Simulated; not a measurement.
# LaZnSbO: further runs on the relaxed cell, part 4 of 4

Aim: for LaZnSbO, relax it again with other functionals.

DFT PBE, scalar-relativistic, plane waves, PAW. Earlier steps stand in the parts before. Steps at another level of theory say so in their titles or inputs.

### Step 5. The cell under r2SCAN

input.yaml reads:

```yaml
crystal:
  lattice:
    - [4.2471408166, 0.0, 0.0]
    - [0.0, 4.2471408166, 0.0]
    - [0.0, 0.0, 9.6509537995]
  atoms:
    - { symbol: La, position: [0.0, 0.5, 0.8804096972] }
    - { symbol: La, position: [0.5, 0.0, 0.1195903028] }
    - { symbol: Zn, position: [0.0, 0.0, 0.5] }
    - { symbol: Zn, position: [0.5, 0.5, 0.5] }
    - { symbol: Sb, position: [0.5, 0.0, 0.6796498826] }
    - { symbol: Sb, position: [0.0, 0.5, 0.3203501174] }
    - { symbol: O, position: [0.5, 0.5, 0.0] }
    - { symbol: O, position: [0.0, 0.0, 0.0] }
basis:
  ecutwfc: 500
kpoints:
  mp_grid: { grid: [8, 8, 4] }
hamiltonian:
  xc: r2scan
scf:
  occupations: { method: gaussian, width: 0.1 }
output:
  forces: true
  stress: true
  eigenvalues: true
relax:
  adjacent_minimum: "off"
  f_tol: 0.005
  max_steps: 50
  cell: { stress_tol: 0.05 }
```

Launch:

```bash
$ dft run input.yaml --threads 4 --pin off --max-ram 10240MiB --backend cpu --events-out ev --progress --plain --runs-dir out
```

The program printed:

```text
Warning: RAYON_NUM_THREADS=4 ignored (pool sized by the plan → 4); use --threads N
Engine: dft, x86_64-unknown-linux-gnu
Pseudopotentials: kind: paw
Pseudopotential: La, paw, valence charge 11, recommended cutoff 500 eV (meta_gga), La.paw
Pseudopotential: Zn, paw, valence charge 12, recommended cutoff 500 eV (meta_gga), Zn.paw
Pseudopotential: Sb, paw, valence charge 15, recommended cutoff 500 eV (meta_gga), Sb.paw
Pseudopotential: O, paw, valence charge 6, recommended cutoff 500 eV (meta_gga), O.paw
Functional definition: r2SCAN
  parameter k0 = 0.174
  parameter k1 = 0.065
  parameter a1 = 4.9479
  exchange = r2scan_x(k0 = k0, k1 = k1, a1 = a1)
  correlation = r2scan_c
Crystal: 8 atoms, lattice volume = 174.086 Å³
Basis set: ecut = 500 eV, 4419 PW (Γ), exchange–correlation on 128×128×288 points (64 copies of the dense FFT grid, shifted against one another)
Bands: 53, of which v1, the nominal top of the filled ones, is band 44 counted from 1 (43 counted from 0)
Symmetry: 16 space group operations
Space group: P4/nmm (ITA 129), of the structure as read, at distance tolerance 5.6e-5 Å
k-points: 45 of 256
Non-local potential: La, projectors of the file, l = 0: 3, l = 1: 2, l = 2: 2, l = 3: 3
Non-local potential: Zn, projectors of the file, l = 0: 2, l = 1: 2, l = 2: 3, l = 3: 1
Non-local potential: Sb, projectors of the file, l = 0: 2, l = 1: 2, l = 2: 2, l = 3: 2
Non-local potential: O, projectors of the file, l = 0: 2, l = 1: 2, l = 2: 1
PAW form: soft (Blöchl's): semilocal exchange-correlation on the pseudo side does not see the compensation charge
PAW frozen core: La, regenerated for the run's functional (the file was generated under x = pbe(κ = 0.804, μ = 0.2195149727645171), c = pbe(β = 0.06672455060314922))
PAW frozen core: Zn, regenerated for the run's functional (the file was generated under x = pbe(κ = 0.804, μ = 0.2195149727645171), c = pbe(β = 0.06672455060314922))
PAW frozen core: Sb, regenerated for the run's functional (the file was generated under x = pbe(κ = 0.804, μ = 0.2195149727645171), c = pbe(β = 0.06672455060314922))
PAW frozen core: O, regenerated for the run's functional (the file was generated under x = pbe(κ = 0.804, μ = 0.2195149727645171), c = pbe(β = 0.06672455060314922))
PAW one-centre angular grid: La, 974 points (default); XC on 160 Gauss nodes
PAW one-centre angular grid: Zn, 590 points (default); XC on 261 of its mesh's 2673 points in the sphere
PAW one-centre angular grid: Sb, 590 points (default); XC on 160 Gauss nodes
PAW one-centre angular grid: O, 302 points (default); XC on 160 Gauss nodes
Initial density: superposition of atomic densities (neutral atoms: chi_scale 0, normalization atom), corrected by the library's trained network
Initial wavefunctions: pseudopotential atomic-orbital guess
Functional: x = r2scan, c = r2scan; τ floored in thin density (d = 2e-4 eV/Å³)
SCF iter   1: F=—  HF=-33326.378529 eV  |F-HF|=—  |Δ(HF+E_count)|=         —  Δρ=1.44e-2  dr2=3.32e-1  dr2_τ=1.47e-1  ethr=1.77e-3  ⟨swp⟩=8.1  Hψ=10818  notcnv=0
preconditioner: auto → Resta (q_TF=auto, 2.435 Å⁻¹)  ε∞=4.9  [insulator: Δε(μ)=0.216 eV  Ē_g=11.413 eV  σ=0.100 eV  W_gap=0.85  n_scr=38 (ndim 8)  ℏωp=22.5 eV  f_vac=0.002  D(μ)=0.09/eV (n_scr^D=0)  ε∞_Penn≈4.9]
SCF iter   2: F=—  HF=-33326.461922 eV  |F-HF|=—  |Δ(HF+E_count)|=   8.34e-2  Δρ=4.48e-3  dr2=2.73e-2  dr2_τ=6.44e-3  ethr=3.77e-4  ⟨swp⟩=4.0  Hψ=5014  notcnv=0  defer=199
SCF iter   3: F=—  HF=-33326.455113 eV  |F-HF|=—  |Δ(HF+E_count)|=   6.81e-3  Δρ=3.16e-3  dr2=1.18e-2  dr2_τ=3.82e-4  ethr=3.10e-5  ⟨swp⟩=2.8  Hψ=4220  notcnv=0  defer=199
SCF iter   4: F=—  HF=-33326.453478 eV  |F-HF|=—  |Δ(HF+E_count)|=   1.63e-3  Δρ=6.58e-4  dr2=9.43e-4  dr2_τ=1.07e-4  ethr=1.34e-5  ⟨swp⟩=2.9  Hψ=3916  notcnv=0  defer=199
SCF iter   5: F=—  HF=-33326.453494 eV  |F-HF|=—  |Δ(HF+E_count)|=   1.58e-5  Δρ=3.37e-4  dr2=1.61e-4  dr2_τ=1.55e-5  ethr=1.07e-6  ⟨swp⟩=2.1  Hψ=3945  notcnv=0  defer=195
SCF iter   6: F=—  HF=-33326.453577 eV  |F-HF|=—  |Δ(HF+E_count)|=   8.23e-5  Δρ=1.13e-4  dr2=2.46e-5  dr2_τ=1.14e-6  ethr=1.83e-7  ⟨swp⟩=2.0  Hψ=4309  notcnv=0  defer=195
SCF iter   7: F=—  HF=-33326.453690 eV  |F-HF|=—  |Δ(HF+E_count)|=   1.13e-4  Δρ=4.02e-5  dr2=2.85e-6  dr2_τ=2.05e-7  ethr=2.80e-8  ⟨swp⟩=2.0  Hψ=3673  notcnv=0  defer=195
SCF iter   8: F=—  HF=-33326.453690 eV  |F-HF|=—  |Δ(HF+E_count)|=   1.05e-8  Δρ=1.26e-5  dr2=3.39e-7  dr2_τ=6.00e-9  ethr=3.24e-9  ⟨swp⟩=2.1  Hψ=4155  notcnv=0  defer=195
SCF iter   9: F=-33326.453690 eV  HF=-33326.453690 eV  |F-HF|=2.32e-8  |Δ(HF+E_count)|=   1.23e-7  Δρ=4.55e-6  dr2=4.53e-8  dr2_τ=2.58e-9  ethr=1.14e-10  ⟨swp⟩=16.1  Hψ=13641  notcnv=0
SCF 1 converged in 9 iterations: F = -33326.453690 eV  dr2 = 4.53e-8
relax step   1: F+E_penalty+E_count = -33326.45368967 eV  Δ(F+E_penalty+E_count) = +0.000e0 eV  max|allowed force component| = 2.669e-1 eV/Å  Δτ_max = 0.0000 Å  P = -1.247 GPa  Ω = 174.086 Å³  (9 SCF iters, dr2 threshold 1.00e-7 eV, accepted)
Crystal: 8 atoms, lattice volume = 169.175 Å³
Basis set: ecut = 500 eV, 4307 PW (Γ), exchange–correlation on 128×128×288 points (64 copies of the dense FFT grid, shifted against one another)
Initial density: handed on by an earlier stage of this run
Initial wavefunctions: those handed on with the density
iter 1 solved again at ethr=1.99e-5 eV; its pass at ethr=3.10e-3 eV (dr2=1.75e-2 eV) is discarded
SCF iter   1: F=—  HF=-33326.381700 eV  |F-HF|=—  |Δ(HF+E_count)|=         —  Δρ=2.52e-3  dr2=1.79e-2  dr2_τ=7.12e-2  ethr=1.99e-5  ⟨swp⟩=2.0  Hψ=12739  notcnv=0
preconditioner: auto → Resta (q_TF=auto, 2.447 Å⁻¹)  ε∞=5.2  [insulator: Δε(μ)=0.106 eV  Ē_g=11.149 eV  σ=0.100 eV  W_gap=0.50  n_scr=38 (ndim 8)  ℏωp=22.8 eV  f_vac=0.002  D(μ)=0.25/eV (n_scr^D=0)  ε∞_Penn≈5.2]
SCF iter   2: F=—  HF=-33326.454569 eV  |F-HF|=—  |Δ(HF+E_count)|=   7.29e-2  Δρ=1.33e-3  dr2=2.46e-3  dr2_τ=1.97e-4  ethr=1.99e-5  ⟨swp⟩=2.1  Hψ=4557  notcnv=0
SCF iter   3: F=—  HF=-33326.454605 eV  |F-HF|=—  |Δ(HF+E_count)|=   3.60e-5  Δρ=6.81e-4  dr2=8.22e-4  dr2_τ=6.47e-5  ethr=2.80e-6  ⟨swp⟩=2.0  Hψ=3772  notcnv=0
SCF iter   4: F=—  HF=-33326.454629 eV  |F-HF|=—  |Δ(HF+E_count)|=   2.40e-5  Δρ=2.14e-4  dr2=1.02e-4  dr2_τ=9.49e-6  ethr=9.34e-7  ⟨swp⟩=2.0  Hψ=4215  notcnv=0
SCF iter   5: F=—  HF=-33326.454747 eV  |F-HF|=—  |Δ(HF+E_count)|=   1.18e-4  Δρ=6.61e-5  dr2=7.62e-6  dr2_τ=2.24e-7  ethr=1.15e-7  ⟨swp⟩=2.0  Hψ=3881  notcnv=0
SCF iter   6: F=—  HF=-33326.454752 eV  |F-HF|=—  |Δ(HF+E_count)|=   5.52e-6  Δρ=6.15e-5  dr2=4.50e-6  dr2_τ=1.23e-7  ethr=8.66e-9  ⟨swp⟩=2.0  Hψ=4151  notcnv=0
SCF iter   7: F=-33326.454751 eV  HF=-33326.454751 eV  |F-HF|=4.73e-8  |Δ(HF+E_count)|=   1.63e-6  Δρ=1.42e-5  dr2=4.37e-7  dr2_τ=1.20e-8  ethr=9.09e-10  ⟨swp⟩=8.8  Hψ=12895  notcnv=0
SCF 2 converged in 7 iterations: F = -33326.454751 eV  dr2 = 4.37e-7
relax step   2: F+E_penalty+E_count = -33326.45475058 eV  Δ(F+E_penalty+E_count) = -1.061e-3 eV  max|allowed force component| = 2.732e-1 eV/Å  Δτ_max = 0.0419 Å  P = +1.324 GPa  Ω = 169.175 Å³  energy of the carried Pulay correction = +1.122e-3 eV  (7 SCF iters, dr2 threshold 8.00e-7 eV, rejected (line search))
Crystal: 8 atoms, lattice volume = 172.464 Å³
Basis set: ecut = 500 eV, 4395 PW (Γ), exchange–correlation on 128×128×288 points (64 copies of the dense FFT grid, shifted against one another)
iter 1 solved again at ethr=1.08e-5 eV; its pass at ethr=3.10e-3 eV (dr2=9.55e-3 eV) is discarded
SCF iter   1: F=—  HF=-33326.431262 eV  |F-HF|=—  |Δ(HF+E_count)|=         —  Δρ=1.81e-3  dr2=9.73e-3  dr2_τ=2.34e-2  ethr=1.08e-5  ⟨swp⟩=2.7  Hψ=14424  notcnv=0
preconditioner: auto → Resta (q_TF=auto, 2.439 Å⁻¹)  ε∞=5.2  [insulator: Δε(μ)=0.245 eV  Ē_g=11.043 eV  σ=0.100 eV  W_gap=0.90  n_scr=38 (ndim 8)  ℏωp=22.6 eV  f_vac=0.005  D(μ)=0.05/eV (n_scr^D=0)  ε∞_Penn≈5.2]
SCF iter   2: F=—  HF=-33326.467826 eV  |F-HF|=—  |Δ(HF+E_count)|=   3.66e-2  Δρ=9.04e-4  dr2=1.10e-3  dr2_τ=1.24e-4  ethr=1.08e-5  ⟨swp⟩=2.0  Hψ=4454  notcnv=0
SCF iter   3: F=—  HF=-33326.467793 eV  |F-HF|=—  |Δ(HF+E_count)|=   3.24e-5  Δρ=4.62e-4  dr2=3.74e-4  dr2_τ=2.08e-5  ethr=1.26e-6  ⟨swp⟩=2.0  Hψ=3667  notcnv=0
SCF iter   4: F=—  HF=-33326.467832 eV  |F-HF|=—  |Δ(HF+E_count)|=   3.84e-5  Δρ=1.57e-4  dr2=6.18e-5  dr2_τ=4.78e-6  ethr=4.25e-7  ⟨swp⟩=2.0  Hψ=3703  notcnv=0
SCF iter   5: F=—  HF=-33326.467838 eV  |F-HF|=—  |Δ(HF+E_count)|=   5.99e-6  Δρ=4.92e-5  dr2=6.43e-6  dr2_τ=1.61e-7  ethr=7.03e-8  ⟨swp⟩=2.0  Hψ=4306  notcnv=0
SCF iter   6: F=—  HF=-33326.467945 eV  |F-HF|=—  |Δ(HF+E_count)|=   1.08e-4  Δρ=4.70e-5  dr2=2.69e-6  dr2_τ=8.89e-8  ethr=7.31e-9  ⟨swp⟩=2.0  Hψ=3856  notcnv=0
SCF iter   7: F=—  HF=-33326.467944 eV  |F-HF|=—  |Δ(HF+E_count)|=   9.94e-7  Δρ=1.06e-5  dr2=2.77e-7  dr2_τ=5.88e-9  ethr=3.06e-9  ⟨swp⟩=2.0  Hψ=3442  notcnv=0
SCF iter   8: F=—  HF=-33326.467944 eV  |F-HF|=—  |Δ(HF+E_count)|=   7.86e-8  Δρ=2.99e-6  dr2=1.56e-8  dr2_τ=6.14e-10  ethr=3.15e-10  ⟨swp⟩=2.0  Hψ=3876  notcnv=0
SCF iter   9: F=—  HF=-33326.467944 eV  |F-HF|=—  |Δ(HF+E_count)|=   8.77e-9  Δρ=6.15e-7  dr2=1.22e-9  dr2_τ=3.30e-11  ethr=1.77e-11  ⟨swp⟩=2.0  Hψ=4335  notcnv=0
SCF iter  10: F=—  HF=-33326.467944 eV  |F-HF|=—  |Δ(HF+E_count)|=  2.04e-10  Δρ=2.31e-7  dr2=9.31e-11  dr2_τ=5.90e-12  ethr=1.39e-12  ⟨swp⟩=2.0  Hψ=4296  notcnv=0
SCF iter  11: F=-33326.467944 eV  HF=-33326.467944 eV  |F-HF|=2.91e-11  |Δ(HF+E_count)|=  2.18e-11  Δρ=8.45e-8  dr2=1.48e-11  dr2_τ=1.02e-12  ethr=1.00e-12  ⟨swp⟩=8.4  Hψ=10424  notcnv=0
SCF 3 converged in 11 iterations: F = -33326.467944 eV  dr2 = 1.48e-11
relax step   3: F+E_penalty+E_count = -33326.46794445 eV  Δ(F+E_penalty+E_count) = -1.425e-2 eV  max|allowed force component| = 4.965e-2 eV/Å  Δτ_max = 0.0206 Å  P = -0.272 GPa  Ω = 172.464 Å³  energy of the carried Pulay correction = +3.671e-4 eV  (11 SCF iters, accepted)
[... 12 lines left out ...]
relax step   4: F+E_penalty+E_count = -33326.46918106 eV  Δ(F+E_penalty+E_count) = -1.237e-3 eV  max|allowed force component| = 1.615e-3 eV/Å  Δτ_max = 0.0069 Å  P = -0.013 GPa  Ω = 171.707 Å³  energy of the carried Pulay correction = +5.396e-4 eV  (7 SCF iters, dr2 threshold 1.94e-7 eV, accepted)
Initial wavefunctions: pseudopotential atomic-orbital guess (no wavefunctions were taken with the density)
iter 1 solved again at ethr=1.29e-6 eV; its pass at ethr=3.10e-3 eV (dr2=1.13e-3 eV) is discarded
SCF iter   1: F=—  HF=-33326.468537 eV  |F-HF|=—  |Δ(HF+E_count)|=         —  Δρ=2.32e-5  dr2=1.36e-7  dr2_τ=3.59e-7  ethr=1.29e-6  ⟨swp⟩=4.0  Hψ=18058  notcnv=0
eigensolver tolerance schedule: the retry pair's looser diagonalisation over-reported the residual by 8336.87 of it (diagonalisation noise at an unbounded share of the residual, at the tolerance the schedule requests for it); recorded, not acted on — ethr = c·dr2/N_el stays at c = 1.0e-1
preconditioner: auto → Resta (q_TF=auto, 2.441 Å⁻¹)  ε∞=5.2  [insulator: Δε(μ)=0.206 eV  Ē_g=11.068 eV  σ=0.100 eV  W_gap=0.83  n_scr=38 (ndim 8)  ℏωp=22.7 eV  f_vac=0.004  D(μ)=0.09/eV (n_scr^D=0)  ε∞_Penn≈5.2]
SCF iter   2: F=—  HF=-33326.468641 eV  |F-HF|=—  |Δ(HF+E_count)|=   1.03e-4  Δρ=1.49e-5  dr2=1.10e-7  dr2_τ=2.98e-8  ethr=1.54e-10  ⟨swp⟩=3.1  Hψ=6105  notcnv=0
SCF iter   3: F=—  HF=-33326.468641 eV  |F-HF|=—  |Δ(HF+E_count)|=   7.35e-8  Δρ=4.25e-6  dr2=1.09e-8  dr2_τ=3.72e-9  ethr=1.25e-10  ⟨swp⟩=2.0  Hψ=3545  notcnv=0
SCF iter   4: F=—  HF=-33326.468641 eV  |F-HF|=—  |Δ(HF+E_count)|=   5.36e-9  Δρ=6.54e-7  dr2=6.87e-10  dr2_τ=4.29e-11  ethr=1.23e-11  ⟨swp⟩=2.0  Hψ=3988  notcnv=0
SCF iter   5: F=—  HF=-33326.468641 eV  |F-HF|=—  |Δ(HF+E_count)|=  5.89e-10  Δρ=6.05e-7  dr2=4.60e-10  dr2_τ=5.95e-11  ethr=1.00e-12  ⟨swp⟩=2.0  Hψ=3996  notcnv=0
SCF iter   6: F=-33326.468641 eV  HF=-33326.468641 eV  |F-HF|=2.91e-11  |Δ(HF+E_count)|=  5.09e-11  Δρ=1.74e-7  dr2=2.33e-11  dr2_τ=4.62e-12  ethr=1.00e-12  ⟨swp⟩=5.5  Hψ=10731  notcnv=0
SCF 5 converged in 6 iterations: F = -33326.468641 eV  dr2 = 2.33e-11
relax step   5: F+E_penalty+E_count = -33326.46864070 eV  Δ(F+E_penalty+E_count) = +5.404e-4 eV  max|allowed force component| = 1.599e-3 eV/Å  Δτ_max = 0.0000 Å  P = -0.013 GPa  Ω = 171.707 Å³  stress off target by 3.76e-2 GPa  SCF on the basis re-selected at this cell (its energy is not comparable with the rows above)  (6 SCF iters)
basis re-selected at this cell: Δ(F+E_penalty+E_count) = +5.404e-4 eV, ΔP = +0.000 GPa vs the last step (what re-selecting the basis moved, of the pressure what is left beyond the Pulay correction that the steps carried, after the strain that the cell walked since its last selection, with what the two solves' SCF thresholds leave and, on support functions, any second-order correction that the steps lacked; it is no measure of the basis error at this ecutwfc). This SCF's stress stands 3.76e-2 GPa from its target on what of the cell is left free (relax.cell.stress_tol is 5.00e-2 GPa) and its largest allowed force component is 1.60e-3 eV/Å (relax.f_tol is 5.00e-3 eV/Å): within both
SCF converged after 6 iterations
Free energy (F): -33326.468641 eV
Harris-Foulkes:  -33326.468641 eV  (|F-HF|=2.91e-11)
Internal energy: -33326.468186 eV  (E = F + TS)
E sigma→0 (E₀):  -33326.468413 eV
Entropy (-TS):   -0.000455 eV (-0.057 meV/atom)
Fermi energy:    10.990566 eV
--- Per-component energies (eV) ---
  E_band       = -328.823531
  E_kinetic    = 1412.846347
  E_local      = -8489.565769  (includes V_loc(G=0)·N_el)
  E_nonlocal   = 2245.920247
  E_hartree    = 3669.368246
  E_xc         = -916.679988
  E_vxc        = -848.924344  (∫ρ·V_xc dr)
  E_paw        = -24101.211025  (= ΣΔE_a)
  E_vpaw       = -2037.617244  (= ΣTr[D̂ρ^β])
  E_aug_tail   = 0.001889  (compensation charges beyond the density's cutoff)
  E_vtau       = 49.778937  (kinetic-family band-sum trace: ∫τ·v_τ [+ j·A + Jᵃ·Aᵃ] dr)
  E_ewald      = -7147.868112
  E_core_change = 0.719979  (= ΣΔE_core)
  E_smearing   = -0.000455  (= −TS)
  E_closure    = -0.000000  (closes the sum)
  Σ components = -33326.468641   (vs F -33326.468641, Δ=0.00e0)
--- Forces (eV/Å), atoms counted from 1 ---
  atom   1  La     0.00000000     0.00000000    -0.00009863
  atom   2  La     0.00000000     0.00000000     0.00009863
  atom   3  Zn     0.00000000     0.00000000     0.00000000
  atom   4  Zn     0.00000000     0.00000000     0.00000000
  atom   5  Sb     0.00000000     0.00000000     0.00159944
  atom   6  Sb     0.00000000     0.00000000    -0.00159944
  atom   7  O      0.00000000     0.00000000     0.00000000
  atom   8  O      0.00000000     0.00000000    -0.00000000
  max |Σ_I F_I| component: 2.17e-19 eV/Å
--- Stress (GPa, compression-positive) ---
        0.000019       0.000000       0.000000
        0.000000       0.000019       0.000000
        0.000000       0.000000      -0.037572
  P = ⅓ Tr σ = -0.0125 GPa (-0.125 kbar)
--- Band table (eV; the first three rows and the last of 45) ---
  k-point 0: bands = ["-22.9951", "-22.7877", "-18.3486", "-18.3486", "-18.3465", "-18.3465", "-18.3355", "-18.3342", "-18.3293", "-18.3292", "-18.3218", "-18.3208", "-9.7220", "-8.7743", "-6.4323", "-6.4323", "-6.0830", "-5.9507", "-5.9507", "-5.0596", "-0.5284", "0.7369", "2.7340", "2.8417", "2.8670", "2.8670", "2.9625", "3.1681", "3.1681", "3.2260", "3.2923", "3.4751", "5.5332", "5.8511", "6.0570", "6.0570", "6.1719", "7.0388", "7.0388", "8.7452", "8.7452", "10.0647", "10.8640", "10.8640", "11.0703", "12.3844", "12.8400", "13.1310", "13.1442", "13.2882", "13.4220", "13.4220", "13.4966"]
  k-point 1: bands = ["-22.9951", "-22.7877", "-18.3486", "-18.3486", "-18.3465", "-18.3465", "-18.3355", "-18.3342", "-18.3293", "-18.3292", "-18.3218", "-18.3208", "-9.7219", "-8.7743", "-6.4323", "-6.4323", "-6.0849", "-5.9507", "-5.9507", "-5.0568", "-0.5319", "0.7453", "2.7340", "2.8383", "2.8669", "2.8669", "2.9724", "3.1681", "3.1681", "3.2258", "3.2923", "3.4751", "5.1806", "5.8514", "6.0621", "6.0621", "6.7242", "7.0221", "7.0221", "8.7827", "8.7827", "9.6716", "10.8071", "10.8071", "11.1237", "12.4249", "12.5785", "13.1442", "13.2711", "13.3455", "13.4501", "13.4501", "13.5149"]
  k-point 2: bands = ["-22.9951", "-22.7877", "-18.3486", "-18.3486", "-18.3465", "-18.3465", "-18.3355", "-18.3342", "-18.3293", "-18.3292", "-18.3218", "-18.3208", "-9.7219", "-8.7743", "-6.4323", "-6.4323", "-6.0868", "-5.9507", "-5.9507", "-5.0540", "-0.5353", "0.7537", "2.7340", "2.8352", "2.8668", "2.8668", "2.9825", "3.1681", "3.1681", "3.2256", "3.2923", "3.4751", "4.9794", "5.8518", "6.0673", "6.0673", "7.0056", "7.0056", "7.2026", "8.8212", "8.8212", "9.2270", "10.7500", "10.7500", "11.1867", "12.3866", "12.4784", "13.1442", "13.3368", "13.3602", "13.4656", "13.4656", "13.5147"]
  k-point 44: bands = ["-22.8223", "-22.8223", "-18.3515", "-18.3515", "-18.3476", "-18.3476", "-18.3258", "-18.3258", "-18.3238", "-18.3238", "-18.3236", "-18.3236", "-10.2291", "-10.2291", "-6.3623", "-6.3623", "-6.1718", "-6.1718", "-4.3748", "-4.3748", "1.0815", "1.0815", "2.7822", "2.7822", "3.0902", "3.0902", "3.1235", "3.1235", "3.2205", "3.2205", "3.4338", "3.4338", "5.7359", "5.7359", "5.8050", "5.8050", "6.7402", "6.7402", "7.3060", "7.3060", "7.5841", "7.5841", "8.0924", "8.0924", "12.0477", "12.0477", "12.6012", "12.6012", "13.2875", "13.2875", "13.4394", "13.4394", "13.4649"]
--- Relaxed structure (4 steps of the walk, 3 accepted, 1 SCFs on fresh bases) ---
  F+E_penalty+E_count = -33326.46864070 eV   max|allowed force component| = 1.599e-3 eV/Å   (the final SCF, on the basis selected at the relaxed cell)
  cell:  # Å, volume = 171.7070 Å³
    - [4.2273353039353285, -7.324634607726597e-35, 0.0]
    - [-7.324634607726597e-35, 4.2273353039353285, 0.0]
    - [0.0, 0.0, 9.608477384827724]
  atoms:
    - { symbol: La, position: [-2.4134614748601894e-36, 0.5, 0.8796660077073828] }
    - { symbol: La, position: [0.5, -5.314043614371073e-37, 0.12033399229261708] }
    - { symbol: Zn, position: [3.786256075239381e-36, -8.856739357285101e-37, 0.49999999999999994] }
    - { symbol: Zn, position: [0.5, 0.5, 0.49999999999999994] }
    - { symbol: Sb, position: [0.5, 8.856739357285095e-37, 0.677333833840901] }
    - { symbol: Sb, position: [2.0149082037823606e-36, 0.5, 0.32266616615909904] }
    - { symbol: O, position: [0.5, 0.5, 2.9933776252566065e-35] }
    - { symbol: O, position: [-2.944865836297296e-36, 1.7713478714570201e-37, -2.9933776252566065e-35] }
```

Wall time 3.6 min (4 threads of AMD EPYC (Zen 3), shared host); peak memory 1.2 GiB.

Step by step:

```
step  energy from step 1 (eV/cell)  largest force component (eV/Å)  pressure (GPa)  volume (Å³)
   1                        0.0000                          0.2669           -1.25       174.09
   2                       -0.0011                          0.2732            1.32       169.18
   3                       -0.0143                          0.0497           -0.27       172.46
   4                       -0.0155                          0.0016           -0.01       171.71
   5                       -0.0150                          0.0016           -0.01       171.71
```

Step 1 is the start. Step 5 repeats the geometry before it on a plane-wave basis chosen anew for that cell, so its energy need not be comparable with the rows above. Step 2 was tried and not accepted.

|  | before | after | change |
| --- | --- | --- | --- |
| a (Å) | 4.247 | 4.227 | -0.5 % |
| b (Å) | 4.247 | 4.227 | -0.5 % |
| c (Å) | 9.651 | 9.608 | -0.4 % |
| volume (Å³/atom) | 21.76 | 21.46 | -1.4 % |
| shortest distance (Å) | 2.417 | 2.409 | -0.3 % |
| space group (0.01 Å) | P4/nmm | P4/nmm | same |

Forces and stress were held to the start's 16 operations: a distortion of lower symmetry was not tested.

### Step 6. One structure, several functionals

Lengths are those of the vectors of the cell that was run.

```csv
functional,a (Å),b (Å),c (Å),volume (Å³/atom),against the listed cell,gap on the mesh (eV)
PBE,4.247,4.247,9.651,21.76,-0.1 %,0.00
PBEsol,4.188,4.188,9.412,20.64,-5.3 %,0.00
PBE+D3(BJ),4.203,4.203,9.416,20.79,-4.6 %,0.00
LDA,4.150,4.150,9.295,20.01,-8.2 %,0.00
r2SCAN,4.227,4.227,9.608,21.46,-1.5 %,0.21
```

### Step 7. Conclusions

What follows sums up all 4 parts.

The volumes rise in the order LDA, PBEsol, PBE+D3(BJ), r2SCAN, PBE, over 8.8 %. These runs have no spin-orbit coupling; with La, Sb it would split and shift bands.
